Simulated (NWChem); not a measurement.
# r2SCAN/def2-TZVPD run of BrCl (bromine chloride)

Aim: the vertical ionisation energy of BrCl (bromine chloride) at r2SCAN/def2-TZVPD, from 2 runs. 

Program for the calculation: NWChem 7.3.0.

2 further runs of the same task are left out: 2 that didn't finish.

**What was measured.**

NIST CCCBDB quotes, for the gas: dipole moment 0.52 D.

The results are compared with them further down.

### Step 1. The molecule

The species is BrCl (2 atoms), meant as a singlet with charge 0. As SMILES, `ClBr`. The bond length is the measured one.

Bond lengths: Cl1–Br2 2.136 Å.

### Step 2. The energy at r2SCAN/def2-TZVPD

Contents of run.xyz:

```xyz
2

Cl     0.000000     0.000000     0.000000
Br     0.000000     0.000000     2.136065
```

Contents of run.nw:

```
start run
memory total 2200 mb
charge 0

geometry units angstrom noautosym nocenter noautoz
  load format xyz run.xyz
end

basis spherical bse
  Cl library def2-TZVPD
  Br library def2-TZVPD
end

dft
  xc r2scan
  grid fine
  convergence energy 1e-08
  iterations 100
  mulliken
  noprint "final vectors analysis"
end

task dft
```

Launch:

```bash
$ nwchem run.nw > run.out
```

Log, cut to the lines that bear on the results:

```text
[...]
          Wavefunction type:  closed shell.
          No. of atoms     :     2
          No. of electrons :    52
[...]
          Charge           :     0
          Spin multiplicity:     1
[...]
          AO basis - number of functions:   103
[...]
              XC Information
              --------------
                      r^2SCAN Method XC Functional
               r^2SCAN metaGGA Exchange Functional  1.000
                     r^2SCAN Correlation Potential  1.000
[...]
 d= 0,ls=0.0,diis     1  -3034.2705639106 -3.18D+03  4.87D-03  9.11D-01     2.6
[...]
 d= 0,ls=0.0,diis     8  -3034.3005335513  8.33D-09  3.03D-06  1.77D-07    14.1
         Total DFT energy =    -3034.300533551330
      One electron energy =    -4510.489864763948
           Coulomb energy =     1448.303000405057
    Exchange-Corr. energy =     -119.515767515673
 Nuclear repulsion energy =      147.402098323235
[...]
      Total Density - Mulliken Population Analysis
     ---------------------------------------------
    Atom       Charge   Shell Charges
 -----------   ------   -------------------------------------------------------
    1 Cl  17    17.07   2.01  0.44  1.52  1.14  0.87  0.00  4.19  1.67  1.09  2.80  1.26  0.01  0.01  0.05 -0.00  0.00
    2 Br  35    34.93   2.00  2.01  1.17  0.77  1.07  0.98  0.02  6.00  5.93  1.30  2.65  0.95  0.00  8.95  1.00  0.06  0.07 -0.01  0.01
[...]
```

Run time: 15 s. Hardware: 1 thread of AMD EPYC 9R45 (Zen 5), shared host; peak memory 0.12 GiB.

### Step 3. The doublet cation, same level

Contents of m1.nw:

```
echo
START m1
TITLE "bromine chloride"
memory total 2200 mb
charge 1

GEOMETRY units angstrom noautosym nocenter noautoz
Cl       0.000000       0.000000       0.000000
Br       0.000000       0.000000       2.136065
END

BASIS spherical bse
Cl library def2-TZVPD
Br library def2-TZVPD
END

DFT
xc r2scan
mult 2
grid fine
convergence energy 1e-08
iterations 100
mulliken
noprint "final vectors analysis"
END

TASK dft
```

Launch:

```bash
$ nwchem m1.nw > m1.out
```

Log, cut to the lines that bear on the results:

```text
[...]
          Wavefunction type:  spin polarized.
          No. of atoms     :     2
          No. of electrons :    51
[...]
          Charge           :     1
          Spin multiplicity:     2
[...]
          AO basis - number of functions:   103
[...]
              XC Information
              --------------
                      r^2SCAN Method XC Functional
               r^2SCAN metaGGA Exchange Functional  1.000
                     r^2SCAN Correlation Potential  1.000
[...]
 d= 0,ls=0.0,diis     1  -3033.6035637771 -3.18D+03  9.37D-03  2.54D+00     2.9
[...]
 d= 0,ls=0.5,diis    39  -3033.9003270606 -7.03D-09  1.51D-08  1.53D-08    78.0
[...]
         Total DFT energy =    -3033.900327065570
      One electron energy =    -4494.301554551012
           Coulomb energy =     1432.168787930901
    Exchange-Corr. energy =     -119.169658768694
 Nuclear repulsion energy =      147.402098323235
[...]
      Total Density - Mulliken Population Analysis
     ---------------------------------------------
    Atom       Charge   Shell Charges
 -----------   ------   -------------------------------------------------------
    1 Cl  17    16.65   2.01  0.44  1.52  1.20  0.84 -0.02  4.18  1.67  1.06  2.71  0.98 -0.00  0.01  0.06 -0.01  0.01
    2 Br  35    34.35   2.00  2.01  1.17  0.77  1.14  0.94  0.00  6.00  5.93  1.25  2.51  0.58 -0.01  8.95  1.00  0.06  0.07 -0.03  0.01
[...]
      <S2> =      0.7539 (Exact =     0.7500)
[...]
```

Wall time 81 s (1 thread of AMD EPYC 9R45 (Zen 5), shared host); peak memory 0.12 GiB.

### Step 4. Outcome

Level: r2SCAN/def2-TZVPD.

```
                                          quantity           value
                        singlet BrCl: total energy  -3034.30053 Eh
                       singlet BrCl: dipole moment          0.43 D
                      doublet cation: total energy  -3033.90033 Eh
                              doublet cation: ⟨S²⟩           0.754
vertical ionisation energy (to the doublet cation)       10.890 eV
```

What this shows: Removing an electron at fixed nuclei costs 10.89 eV (251 kcal/mol). At r2SCAN/def2-TZVPD: Experiment gives 0.52 D for the dipole moment (NIST CCCBDB), so the computed value is 0.09 D (17 %) too low.
